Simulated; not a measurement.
# TiSiH₃+ (singlet): SPW92, PBE, r2SCAN, PBE0, B3LYP, wB97M-V, B2PLYP, PBE-QIDH over vertical gaps between states and displaced geometries, def2-SVP, part 2 of 3

Gaussian basis; def2-SVP, all electrons in the functionals, frozen cores in the correlation of double hybrids and RPA. Earlier steps stand in the parts before.

## (15) PBE0, displaced geometry v1

in.yaml

```yaml
crystal:
  periodic: [false, false, false]
  atoms:
    - {symbol: Ti, position_ang: [-0.012502, 0.005485, 0.849585]}
    - {symbol: Si, position_ang: [0.071793, -0.010658, -1.318497]}
    - {symbol: H, position_ang: [-0.362311, 1.335846, -0.443023]}
    - {symbol: H, position_ang: [-0.536970, -0.014161, -2.700075]}
    - {symbol: H, position_ang: [-0.507473, -1.285177, -0.464711]}
basis:
  gaussian: {orbitals: def2-SVP}
total_charge: 1
magnetization: {spin_polarized: true, initial_magnetization: 0}
hamiltonian: {xc: {name: PBE0}}
output: {orbitals: {seedname: orbitals}}
```

Command:

```console
dft run in.yaml --threads 1 --pin off --events-out ev --progress --plain --max-ram 2393MiB
```

Log (excerpt; [...] marks lines left out):

```text
Functional definition: PBE0
  name "PBE0"
  cite "Adamo & Barone, J. Chem. Phys. 110, 6158 (1999) doi:10.1063/1.478522"
  cite "Perdew, Burke & Ernzerhof, Phys. Rev. Lett. 77, 3865 (1996) doi:10.1103/PhysRevLett.77.3865"
  parent pbe
[...]
673 factors; integrals over basis functions are off by at most 1.1e-3 eV
[...]
mean field -31017.11293634 eV, -1139.8578762561 hartree, gradient 5.4e-6 eV, S^2 0.887074; 10 other end points of the search recorded, 0 dependent functions left out
reference -31017.11297028 eV, -1139.8578775034 hartree; 19, 19 occupied and 45, 45 virtual orbitals, 673 factors
Total energy: -31017.11297028 eV, -1139.8578775034 hartree
```

Wall time 20 s (1 thread of Arm Neoverse V2, shared host).

From the report: ⟨S²⟩ of the determinant 0.887 (pure singlet: 0.00). The determinant is far from a pure spin state, so its energy mixes those of several spin states (harmless only where they are near-degenerate, as at dissociation).

From charge 1, singlet: -0.030 eV.

## (16) PBE0, displaced geometry v2

in.yaml

```yaml
crystal:
  periodic: [false, false, false]
  atoms:
    - {symbol: Ti, position_ang: [0.047048, -0.000402, 0.840258]}
    - {symbol: Si, position_ang: [-0.032699, 0.007972, -1.305077]}
    - {symbol: H, position_ang: [-0.438146, 1.262742, -0.395170]}
    - {symbol: H, position_ang: [-0.426920, -0.079721, -2.663810]}
    - {symbol: H, position_ang: [-0.458097, -1.386049, -0.479840]}
basis:
  gaussian: {orbitals: def2-SVP}
total_charge: 1
magnetization: {spin_polarized: true, initial_magnetization: 0}
hamiltonian: {xc: {name: PBE0}}
output: {forces: true, orbitals: {seedname: orbitals}}
```

Same command.

Log:

```text
Functional definition: PBE0
  name "PBE0"
  cite "Adamo & Barone, J. Chem. Phys. 110, 6158 (1999) doi:10.1063/1.478522"
  cite "Perdew, Burke & Ernzerhof, Phys. Rev. Lett. 77, 3865 (1996) doi:10.1103/PhysRevLett.77.3865"
  parent pbe
  parameter a = 0.25
  parameter kappa = 0.804
  parameter beta = 0.06672455060314922
  exchange = (1 - a)*pbe_x(kappa = kappa, mu = beta*pi^2/3) + a*exact_x
  correlation = pbe_c(beta = beta)
672 factors; integrals over basis functions are off by at most 1.2e-3 eV
mean field evaluation 1: about -31012.7732 eV, gradient 2.4e1 eV
mean field evaluation 2: about -31004.8926 eV, gradient 3.9e1 eV
mean field evaluation 4: about -31016.2952 eV, gradient 5.6e0 eV
mean field evaluation 8: about -31016.5386 eV, gradient 2.2e-1 eV
mean field evaluation 16: about -31016.5421 eV, gradient 4.3e-3 eV
mean field evaluation 32: about -31016.6269 eV, gradient 7.1e-1 eV
mean field evaluation 64: about -31016.8746 eV, gradient 7.6e-1 eV
mean field evaluation 96: about -31016.7182 eV, gradient 1.4e0 eV
mean field -31016.93041638 eV, -1139.8511687713 hartree, gradient 3.7e-7 eV, S^2 0.851025; 10 other end points of the search recorded, 0 dependent functions left out
the calculation of the forces begins
reference -31016.93044742 eV, -1139.8511699123 hartree; 19, 19 occupied and 45, 45 virtual orbitals, 672 factors
Total energy: -31016.93044742 eV, -1139.8511699123 hartree
Atom 0 at     0.047048    -0.000402     0.840258 Å, force     0.247557    -0.443704     1.216994 eV/Å
Atom 1 at    -0.032699     0.007972    -1.305077 Å, force     1.136842    -0.750595     0.242425 eV/Å
Atom 2 at    -0.438146     1.262742    -0.395170 Å, force    -0.629020     0.026538    -0.232511 eV/Å
Atom 3 at    -0.426920    -0.079721    -2.663810 Å, force    -0.612589     0.138893    -1.282833 eV/Å
Atom 4 at    -0.458097    -1.386049    -0.479840 Å, force    -0.142790     1.028869     0.055925 eV/Å
Dipole moment:    -0.003651     0.030216     0.767595 e Å
```

Run time: 23 s. Hardware: 1 thread of Arm Neoverse V2, shared host.

From the report: ⟨S²⟩ of the determinant 0.851 (pure singlet: 0.00). The determinant is far from a pure spin state, so its energy mixes those of several spin states (harmless only where they are near-degenerate, as at dissociation).

From charge 1, singlet: +0.152 eV.

## (17) B3LYP, charge 1, singlet

in.yaml

```yaml
crystal:
  periodic: [false, false, false]
  atoms:
    - {symbol: Ti, position_ang: [-0.014158, 0.000000, 0.843664]}
    - {symbol: Si, position_ang: [0.070970, 0.000000, -1.313265]}
    - {symbol: H, position_ang: [-0.411098, 1.287194, -0.395178]}
    - {symbol: H, position_ang: [-0.482980, 0.000001, -2.682032]}
    - {symbol: H, position_ang: [-0.411099, -1.287194, -0.395179]}
basis:
  gaussian: {orbitals: def2-SVP}
total_charge: 1
magnetization: {spin_polarized: true, initial_magnetization: 0}
hamiltonian: {xc: {name: B3LYP}}
```

The command is unchanged.

Log (excerpt; [...] marks lines left out):

```text
Functional definition: B3LYP
  name "B3LYP"
  cite "Stephens, Devlin, Chabalowski & Frisch, J. Phys. Chem. 98, 11623 (1994) doi:10.1021/j100096a001"
  cite "Becke, Phys. Rev. A 38, 3098 (1988) doi:10.1103/PhysRevA.38.3098"
  cite "Lee, Yang & Parr, Phys. Rev. B 37, 785 (1988) doi:10.1103/PhysRevB.37.785"
  cite "Vosko, Wilk & Nusair, Can. J. Phys. 58, 1200 (1980) doi:10.1139/p80-159"
[...]
675 factors; integrals over basis functions are off by at most 1.1e-3 eV
[...]
mean field -31026.92574750 eV, -1140.2184904152 hartree, gradient 6.6e-6 eV, S^2 0.838182; 8 other end points of the search recorded, 0 dependent functions left out
reference -31026.92598274 eV, -1140.2184990598 hartree; 19, 19 occupied and 45, 45 virtual orbitals, 675 factors
Total energy: -31026.92598274 eV, -1140.2184990598 hartree
```

It took 20 s on 1 thread of Arm Neoverse V2, shared host.

From the report: ⟨S²⟩ of the determinant 0.838 (pure singlet: 0.00). The determinant is far from a pure spin state, so its energy mixes those of several spin states (harmless only where they are near-degenerate, as at dissociation).

## (18) B3LYP, charge 1, triplet

in.yaml, as its differences from that of step 17:

```diff
@@ -11,3 +11,3 @@
 total_charge: 1
-magnetization: {spin_polarized: true, initial_magnetization: 0}
+magnetization: {spin_polarized: true, initial_magnetization: 2}
 hamiltonian: {xc: {name: B3LYP}}
```

Same command.

Log (excerpt; [...] marks lines left out):

```text
Functional definition: B3LYP
  name "B3LYP"
  cite "Stephens, Devlin, Chabalowski & Frisch, J. Phys. Chem. 98, 11623 (1994) doi:10.1021/j100096a001"
  cite "Becke, Phys. Rev. A 38, 3098 (1988) doi:10.1103/PhysRevA.38.3098"
  cite "Lee, Yang & Parr, Phys. Rev. B 37, 785 (1988) doi:10.1103/PhysRevB.37.785"
  cite "Vosko, Wilk & Nusair, Can. J. Phys. 58, 1200 (1980) doi:10.1139/p80-159"
[...]
675 factors; integrals over basis functions are off by at most 1.1e-3 eV
[...]
mean field -31027.17611767 eV, -1140.2276913489 hartree, gradient 7.2e-6 eV, S^2 2.049996; 5 other end points of the search recorded, 0 dependent functions left out
reference -31027.17635407 eV, -1140.2277000365 hartree; 20, 18 occupied and 44, 46 virtual orbitals, 675 factors
Total energy: -31027.17635407 eV, -1140.2277000365 hartree
```

Wall time 11 s (1 thread of Arm Neoverse V2, shared host).

From the report: ⟨S²⟩ of the determinant 2.050 (pure triplet: 2.00).

From charge 1, singlet: -0.250 eV.

## (19) B3LYP, displaced geometry v1

in.yaml

```yaml
crystal:
  periodic: [false, false, false]
  atoms:
    - {symbol: Ti, position_ang: [-0.012502, 0.005485, 0.849585]}
    - {symbol: Si, position_ang: [0.071793, -0.010658, -1.318497]}
    - {symbol: H, position_ang: [-0.362311, 1.335846, -0.443023]}
    - {symbol: H, position_ang: [-0.536970, -0.014161, -2.700075]}
    - {symbol: H, position_ang: [-0.507473, -1.285177, -0.464711]}
basis:
  gaussian: {orbitals: def2-SVP}
total_charge: 1
magnetization: {spin_polarized: true, initial_magnetization: 0}
hamiltonian: {xc: {name: B3LYP}}
```

Launched as before.

Log (excerpt; [...] marks lines left out):

```text
Functional definition: B3LYP
  name "B3LYP"
  cite "Stephens, Devlin, Chabalowski & Frisch, J. Phys. Chem. 98, 11623 (1994) doi:10.1021/j100096a001"
  cite "Becke, Phys. Rev. A 38, 3098 (1988) doi:10.1103/PhysRevA.38.3098"
  cite "Lee, Yang & Parr, Phys. Rev. B 37, 785 (1988) doi:10.1103/PhysRevB.37.785"
  cite "Vosko, Wilk & Nusair, Can. J. Phys. 58, 1200 (1980) doi:10.1139/p80-159"
[...]
673 factors; integrals over basis functions are off by at most 1.1e-3 eV
[...]
mean field -31026.96135498 eV, -1140.2197989657 hartree, gradient 7.2e-6 eV, S^2 0.871495; 10 other end points of the search recorded, 0 dependent functions left out
reference -31026.96159032 eV, -1140.2198076143 hartree; 19, 19 occupied and 45, 45 virtual orbitals, 673 factors
Total energy: -31026.96159032 eV, -1140.2198076143 hartree
```

Run time: 28 s. Hardware: 1 thread of Arm Neoverse V2, shared host.

From the report: ⟨S²⟩ of the determinant 0.871 (pure singlet: 0.00). The determinant is far from a pure spin state, so its energy mixes those of several spin states (harmless only where they are near-degenerate, as at dissociation).

From charge 1, singlet: -0.036 eV.

## (20) B3LYP, displaced geometry v2

in.yaml

```yaml
crystal:
  periodic: [false, false, false]
  atoms:
    - {symbol: Ti, position_ang: [0.047048, -0.000402, 0.840258]}
    - {symbol: Si, position_ang: [-0.032699, 0.007972, -1.305077]}
    - {symbol: H, position_ang: [-0.438146, 1.262742, -0.395170]}
    - {symbol: H, position_ang: [-0.426920, -0.079721, -2.663810]}
    - {symbol: H, position_ang: [-0.458097, -1.386049, -0.479840]}
basis:
  gaussian: {orbitals: def2-SVP}
total_charge: 1
magnetization: {spin_polarized: true, initial_magnetization: 0}
hamiltonian: {xc: {name: B3LYP}}
```

Launched as before.

Log (excerpt; [...] marks lines left out):

```text
Functional definition: B3LYP
  name "B3LYP"
  cite "Stephens, Devlin, Chabalowski & Frisch, J. Phys. Chem. 98, 11623 (1994) doi:10.1021/j100096a001"
  cite "Becke, Phys. Rev. A 38, 3098 (1988) doi:10.1103/PhysRevA.38.3098"
  cite "Lee, Yang & Parr, Phys. Rev. B 37, 785 (1988) doi:10.1103/PhysRevB.37.785"
  cite "Vosko, Wilk & Nusair, Can. J. Phys. 58, 1200 (1980) doi:10.1139/p80-159"
[...]
672 factors; integrals over basis functions are off by at most 1.2e-3 eV
[...]
mean field -31026.77949019 eV, -1140.2131155581 hartree, gradient 3.4e-6 eV, S^2 0.828492; 9 other end points of the search recorded, 0 dependent functions left out
reference -31026.77971867 eV, -1140.2131239543 hartree; 19, 19 occupied and 45, 45 virtual orbitals, 672 factors
Total energy: -31026.77971867 eV, -1140.2131239543 hartree
```

Wall time 21 s (1 thread of Arm Neoverse V2, shared host).

From the report: ⟨S²⟩ of the determinant 0.828 (pure singlet: 0.00). The determinant is far from a pure spin state, so its energy mixes those of several spin states (harmless only where they are near-degenerate, as at dissociation).

From charge 1, singlet: +0.146 eV.

## (21) wB97M-V, charge 1, singlet

in.yaml

```yaml
crystal:
  periodic: [false, false, false]
  atoms:
    - {symbol: Ti, position_ang: [-0.014158, 0.000000, 0.843664]}
    - {symbol: Si, position_ang: [0.070970, 0.000000, -1.313265]}
    - {symbol: H, position_ang: [-0.411098, 1.287194, -0.395178]}
    - {symbol: H, position_ang: [-0.482980, 0.000001, -2.682032]}
    - {symbol: H, position_ang: [-0.411099, -1.287194, -0.395179]}
basis:
  gaussian: {orbitals: def2-SVP}
total_charge: 1
magnetization: {spin_polarized: true, initial_magnetization: 0}
hamiltonian: {xc: {name: wB97M-V}}
output: {orbitals: {seedname: orbitals}}
```

The command is unchanged.

Log (excerpt; [...] marks lines left out):

```text
Functional definition: wB97M-V
  name "wB97M-V"
  cite "Mardirossian & Head-Gordon, J. Chem. Phys. 144, 214110 (2016) doi:10.1063/1.4952647"
  cite "Becke, J. Chem. Phys. 107, 8554 (1997) doi:10.1063/1.475007"
  cite "Vydrov & Van Voorhis, J. Chem. Phys. 133, 244103 (2010) doi:10.1063/1.3521275"
  # Of w^i u^j: cxij and so on, Table III.
[...]
  gx(w, u) = 1 - cx + cx01*u + cx10*w
[...]
675 factors; integrals over basis functions are off by at most 1.1e-3 eV
193 factors; integrals over basis functions are off by at most 1.8e-4 eV
[...]
mean field -31023.47480326 eV, -1140.0916705531 hartree, gradient 3.5e-6 eV, S^2 0.781991; 8 other end points of the search recorded, 0 dependent functions left out
reference -31023.47485360 eV, -1140.0916724033 hartree; 19, 19 occupied and 45, 45 virtual orbitals, 675 factors
Total energy: -31023.47485360 eV, -1140.0916724033 hartree
```

Run time: 1.8 min. Hardware: 1 thread of Arm Neoverse V2, shared host; peak memory 0.36 GiB.

From the report: ⟨S²⟩ of the determinant 0.782 (pure singlet: 0.00). The determinant is far from a pure spin state, so its energy mixes those of several spin states (harmless only where they are near-degenerate, as at dissociation).

## (22) wB97M-V, charge 1, triplet

in.yaml, as its differences from that of step 21:

```diff
@@ -11,3 +11,3 @@
 total_charge: 1
-magnetization: {spin_polarized: true, initial_magnetization: 0}
+magnetization: {spin_polarized: true, initial_magnetization: 2}
 hamiltonian: {xc: {name: wB97M-V}}
```

The command is unchanged.

Log:

```text
Functional definition: wB97M-V
  name "wB97M-V"
  cite "Mardirossian & Head-Gordon, J. Chem. Phys. 144, 214110 (2016) doi:10.1063/1.4952647"
  cite "Becke, J. Chem. Phys. 107, 8554 (1997) doi:10.1063/1.475007"
  cite "Vydrov & Van Voorhis, J. Chem. Phys. 133, 244103 (2010) doi:10.1063/1.3521275"
  # Of w^i u^j: cxij and so on, Table III.
  parameter omega = 0.3/bohr
  parameter cx = 0.15
  parameter cx01 = 1.007
  parameter cx10 = 0.259
  parameter css00 = 0.443
  parameter css04 = -1.437
  parameter css10 = -4.535
  parameter css20 = -3.390
  parameter css43 = 4.278
  parameter cos00 = 1.000
  parameter cos10 = 1.358
  parameter cos20 = 2.924
  parameter cos21 = -8.812
  parameter cos60 = -1.390
  parameter cos61 = 9.142
  parameter b = 6.0
  parameter c = 0.01
  gx(w, u) = 1 - cx + cx01*u + cx10*w
  gss(w, u) = css00 + css04*u^4 + css10*w + css20*w^2 + css43*w^4*u^3
  gos(w, u) = cos00 + cos10*w + (cos20 + cos21*u)*w^2 + (cos60 + cos61*u)*w^6
  exchange = spin_sum(e_x_unif_sr(omega)*gx(b97_w, b97_u_x)) + cx*exact_x_sr(omega) + exact_x_lr(omega)
  correlation = spin_sum(e_c_pw_mod_same_spin*gss(b97_w, b97_u_same))
      + integral(e_c_pw_mod_opposite_spin*gos(b97_w_opposite, b97_u_opposite)) + vv10(b, c)
675 factors; integrals over basis functions are off by at most 1.1e-3 eV
193 factors; integrals over basis functions are off by at most 1.8e-4 eV
mean field evaluation 1: about -31021.6507 eV, gradient 1.7e1 eV
mean field evaluation 2: about -31022.7405 eV, gradient 1.2e1 eV
mean field evaluation 4: about -31023.5672 eV, gradient 1.3e0 eV
mean field evaluation 8: about -31023.6571 eV, gradient 2.1e-1 eV
mean field evaluation 16: about -31023.6652 eV, gradient 3.6e-2 eV
mean field evaluation 32: about -31023.6655 eV, gradient 2.5e-4 eV
mean field evaluation 64: about -31023.1981 eV, gradient 2.1e0 eV
mean field -31023.73361639 eV, -1140.1011817603 hartree, gradient 3.0e-6 eV, S^2 2.061077; 6 other end points of the search recorded, 0 dependent functions left out
reference -31023.73366472 eV, -1140.1011835366 hartree; 20, 18 occupied and 44, 46 virtual orbitals, 675 factors
Total energy: -31023.73366472 eV, -1140.1011835366 hartree
```

Run time: 59 s. Hardware: 1 thread of Arm Neoverse V2, shared host; peak memory 0.35 GiB.

From the report: ⟨S²⟩ of the determinant 2.061 (pure triplet: 2.00).

From charge 1, singlet: -0.259 eV.

## (23) wB97M-V, displaced geometry v1

in.yaml

```yaml
crystal:
  periodic: [false, false, false]
  atoms:
    - {symbol: Ti, position_ang: [-0.012502, 0.005485, 0.849585]}
    - {symbol: Si, position_ang: [0.071793, -0.010658, -1.318497]}
    - {symbol: H, position_ang: [-0.362311, 1.335846, -0.443023]}
    - {symbol: H, position_ang: [-0.536970, -0.014161, -2.700075]}
    - {symbol: H, position_ang: [-0.507473, -1.285177, -0.464711]}
basis:
  gaussian: {orbitals: def2-SVP}
total_charge: 1
magnetization: {spin_polarized: true, initial_magnetization: 0}
hamiltonian: {xc: {name: wB97M-V}}
output: {orbitals: {seedname: orbitals}}
```

Launched as before.

Log (excerpt; [...] marks lines left out):

```text
Functional definition: wB97M-V
  name "wB97M-V"
  cite "Mardirossian & Head-Gordon, J. Chem. Phys. 144, 214110 (2016) doi:10.1063/1.4952647"
  cite "Becke, J. Chem. Phys. 107, 8554 (1997) doi:10.1063/1.475007"
  cite "Vydrov & Van Voorhis, J. Chem. Phys. 133, 244103 (2010) doi:10.1063/1.3521275"
  # Of w^i u^j: cxij and so on, Table III.
[...]
  gx(w, u) = 1 - cx + cx01*u + cx10*w
[...]
673 factors; integrals over basis functions are off by at most 1.1e-3 eV
193 factors; integrals over basis functions are off by at most 1.8e-4 eV
[...]
mean field -31023.50176487 eV, -1140.0926613742 hartree, gradient 6.5e-6 eV, S^2 0.827388; 9 other end points of the search recorded, 0 dependent functions left out
reference -31023.50181480 eV, -1140.0926632089 hartree; 19, 19 occupied and 45, 45 virtual orbitals, 673 factors
Total energy: -31023.50181480 eV, -1140.0926632089 hartree
```

Run time: 84 s. Hardware: 1 thread of Arm Neoverse V2, shared host; peak memory 0.35 GiB.

From the report: ⟨S²⟩ of the determinant 0.827 (pure singlet: 0.00). The determinant is far from a pure spin state, so its energy mixes those of several spin states (harmless only where they are near-degenerate, as at dissociation).

From charge 1, singlet: -0.027 eV.

## (24) wB97M-V, displaced geometry v2

in.yaml

```yaml
crystal:
  periodic: [false, false, false]
  atoms:
    - {symbol: Ti, position_ang: [0.047048, -0.000402, 0.840258]}
    - {symbol: Si, position_ang: [-0.032699, 0.007972, -1.305077]}
    - {symbol: H, position_ang: [-0.438146, 1.262742, -0.395170]}
    - {symbol: H, position_ang: [-0.426920, -0.079721, -2.663810]}
    - {symbol: H, position_ang: [-0.458097, -1.386049, -0.479840]}
basis:
  gaussian: {orbitals: def2-SVP}
total_charge: 1
magnetization: {spin_polarized: true, initial_magnetization: 0}
hamiltonian: {xc: {name: wB97M-V}}
output: {forces: true, orbitals: {seedname: orbitals}}
```

Launched as before.

Log:

```text
Functional definition: wB97M-V
  name "wB97M-V"
  cite "Mardirossian & Head-Gordon, J. Chem. Phys. 144, 214110 (2016) doi:10.1063/1.4952647"
  cite "Becke, J. Chem. Phys. 107, 8554 (1997) doi:10.1063/1.475007"
  cite "Vydrov & Van Voorhis, J. Chem. Phys. 133, 244103 (2010) doi:10.1063/1.3521275"
  # Of w^i u^j: cxij and so on, Table III.
  parameter omega = 0.3/bohr
  parameter cx = 0.15
  parameter cx01 = 1.007
  parameter cx10 = 0.259
  parameter css00 = 0.443
  parameter css04 = -1.437
  parameter css10 = -4.535
  parameter css20 = -3.390
  parameter css43 = 4.278
  parameter cos00 = 1.000
  parameter cos10 = 1.358
  parameter cos20 = 2.924
  parameter cos21 = -8.812
  parameter cos60 = -1.390
  parameter cos61 = 9.142
  parameter b = 6.0
  parameter c = 0.01
  gx(w, u) = 1 - cx + cx01*u + cx10*w
  gss(w, u) = css00 + css04*u^4 + css10*w + css20*w^2 + css43*w^4*u^3
  gos(w, u) = cos00 + cos10*w + (cos20 + cos21*u)*w^2 + (cos60 + cos61*u)*w^6
  exchange = spin_sum(e_x_unif_sr(omega)*gx(b97_w, b97_u_x)) + cx*exact_x_sr(omega) + exact_x_lr(omega)
  correlation = spin_sum(e_c_pw_mod_same_spin*gss(b97_w, b97_u_same))
      + integral(e_c_pw_mod_opposite_spin*gos(b97_w_opposite, b97_u_opposite)) + vv10(b, c)
672 factors; integrals over basis functions are off by at most 1.2e-3 eV
193 factors; integrals over basis functions are off by at most 1.7e-4 eV
mean field evaluation 1: about -31021.1071 eV, gradient 1.8e1 eV
mean field evaluation 2: about -31022.6914 eV, gradient 8.6e0 eV
mean field evaluation 4: about -31023.0819 eV, gradient 6.4e-1 eV
mean field evaluation 8: about -31023.1292 eV, gradient 2.5e-1 eV
mean field evaluation 16: about -31023.1451 eV, gradient 3.0e-2 eV
mean field evaluation 32: about -31023.1452 eV, gradient 2.0e-4 eV
mean field evaluation 64: about -31023.2974 eV, gradient 1.1e0 eV
mean field evaluation 96: about -31023.2255 eV, gradient 5.8e-1 eV
mean field -31023.33547280 eV, -1140.0865502534 hartree, gradient 4.2e-6 eV, S^2 0.764192; 9 other end points of the search recorded, 0 dependent functions left out
the calculation of the forces begins
reference -31023.33551962 eV, -1140.0865519741 hartree; 19, 19 occupied and 45, 45 virtual orbitals, 672 factors
Total energy: -31023.33551962 eV, -1140.0865519741 hartree
Atom 0 at     0.047048    -0.000402     0.840258 Å, force     0.255427    -0.453462     1.042617 eV/Å
Atom 1 at    -0.032699     0.007972    -1.305077 Å, force     1.100068    -0.755542     0.308381 eV/Å
Atom 2 at    -0.438146     1.262742    -0.395170 Å, force    -0.638011     0.006788    -0.274454 eV/Å
Atom 3 at    -0.426920    -0.079721    -2.663810 Å, force    -0.568839     0.151885    -1.112943 eV/Å
Atom 4 at    -0.458097    -1.386049    -0.479840 Å, force    -0.148644     1.050332     0.036399 eV/Å
Dipole moment:     0.004688     0.034764     0.781750 e Å
```

Wall time 88 s (1 thread of Arm Neoverse V2, shared host); peak memory 0.35 GiB.

From the report: ⟨S²⟩ of the determinant 0.764 (pure singlet: 0.00). The determinant is far from a pure spin state, so its energy mixes those of several spin states (harmless only where they are near-degenerate, as at dissociation).

From charge 1, singlet: +0.139 eV.

(Continued in part 3 of 3.)
